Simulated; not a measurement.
Program: an electronic-structure code.

Input file:

```yaml
crystal:
  lattice:
    - [7.744, 0.0, 0.0]
    - [0.0, 7.744, 0.0]
    - [0.0, 0.0, 9.616]
  atoms:
    - { symbol: Ti, position: [-0.00569153, -0.00095049, 0.01260647] }
    - { symbol: Ti, position: [0.01691381, 0.25740559, 0.24531275] }
    - { symbol: O, position: [-0.02018589, 0.07176911, 0.76835325] }
    - { symbol: O, position: [-0.01382409, 0.25230121, 0.04005224] }
    - { symbol: O, position: [0.0230316, 0.25185472, 0.4433802] }
    - { symbol: O, position: [0.00975463, -0.00027328, 0.20375454] }
    - { symbol: Ti, position: [0.48458352, -0.00505742, 0.00833785] }
    - { symbol: Ti, position: [0.51375413, 0.25217084, 0.24949668] }
    - { symbol: O, position: [0.4839204, -0.01123988, 0.79170729] }
    - { symbol: O, position: [0.49961142, 0.24802633, 0.04158534] }
    - { symbol: O, position: [0.51279035, 0.24952684, 0.45626348] }
    - { symbol: O, position: [0.50922166, -0.0026474, 0.20579943] }
    - { symbol: Ti, position: [0.00176117, 0.49873431, -0.00455675] }
    - { symbol: Ti, position: [0.0095986, 0.74407878, 0.24866384] }
    - { symbol: O, position: [3.034e-05, 0.48814304, 0.79163007] }
    - { symbol: O, position: [-0.0062599, 0.74852835, 0.04064018] }
    - { symbol: O, position: [0.0052229, 0.75226052, 0.45521762] }
    - { symbol: O, position: [0.00958015, 0.50161865, 0.20588277] }
    - { symbol: Ti, position: [0.27067701, 0.26023348, 0.49476669] }
    - { symbol: Ti, position: [0.24362452, 0.49977964, 0.74689208] }
    - { symbol: O, position: [0.26759086, 0.2503309, 0.28529919] }
    - { symbol: O, position: [0.25777748, 0.50448948, 0.54053114] }
    - { symbol: O, position: [0.2487481, 0.49689579, 0.95517835] }
    - { symbol: O, position: [0.26055191, 0.254724, 0.70160743] }
    - { symbol: Ti, position: [0.49551131, 0.49637008, 0.00124889] }
    - { symbol: Ti, position: [0.50594528, 0.74637392, 0.25102871] }
    - { symbol: O, position: [0.49779086, 0.50464815, 0.7894534] }
    - { symbol: O, position: [0.48700992, 0.74858446, 0.04418494] }
    - { symbol: O, position: [0.5070691, 0.74692264, 0.45817837] }
    - { symbol: O, position: [0.51505612, 0.49887488, 0.20680792] }
    - { symbol: Ti, position: [0.77766261, 0.25172561, 0.49540895] }
    - { symbol: Ti, position: [0.73740029, 0.510519, 0.75602295] }
    - { symbol: O, position: [0.76597304, 0.2449503, 0.29493715] }
    - { symbol: O, position: [0.76122217, 0.48974582, 0.54965782] }
    - { symbol: O, position: [0.74533552, 0.50543223, 0.95533872] }
    - { symbol: O, position: [0.74772887, 0.23502238, 0.74497227] }
    - { symbol: Ti, position: [0.25716054, 0.75351651, 0.49801158] }
    - { symbol: Ti, position: [0.25041935, 0.00290159, 0.73967938] }
    - { symbol: O, position: [0.25636471, 0.74995155, 0.29210018] }
    - { symbol: O, position: [0.25864838, 0.00178936, 0.54002476] }
    - { symbol: O, position: [0.22958229, 0.00442544, 0.94918176] }
    - { symbol: O, position: [0.22907101, 0.75659525, 0.70634611] }
    - { symbol: Ti, position: [0.75993039, 0.75173372, 0.49513102] }
    - { symbol: Ti, position: [0.71230797, -0.03304504, 0.76022042] }
    - { symbol: O, position: [0.75706516, 0.75115443, 0.29428133] }
    - { symbol: O, position: [0.74713621, -0.0028437, 0.55276706] }
    - { symbol: O, position: [0.74196714, -0.0144551, 0.95521435] }
    - { symbol: O, position: [0.76341711, 0.74389072, 0.71216261] }
    - { symbol: C, position: [-0.09556521, 0.19567377, 0.69712511] }
magnetization:
  spin_polarized: true
basis:
  ecutwfc: 420.0
kpoints:
  mp_grid: { grid: [1, 1, 1] }
hamiltonian:
  xc: pbe
  pseudopotentials: { kind: paw, paw: { folder: soft_1 } }
scf:
  occupations: { method: fermi_dirac, width: 0.05 }
  lower_state_search: "off"
  max_iter: 95
md:
  timestep: 1
  n_steps: 25
  ensemble: nvt_langevin
  temperature: 1260.0
  initial_velocities: maxwell_boltzmann
  seed: 604353
  friction: 0.02
  masses: [{ species: Ti, mass: 0.0 }]
```

Launched with:

```bash
$ dft run input.yaml --threads 4 --pin off --max-ram 10240MiB --backend cpu --events-out ev --progress --plain --runs-dir out
```

What happens when this is run?

The input was rejected before any iteration.

```
Error: invalid value for `md.masses[].mass`: must be finite and > 0; got 0 u
```

The PBE dynamics run behind this (49 atoms in its input) lasted 0.02 s of wall time on 4 threads of Arm Neoverse V1. The host was shared, so the time is rough. The program was a development build.
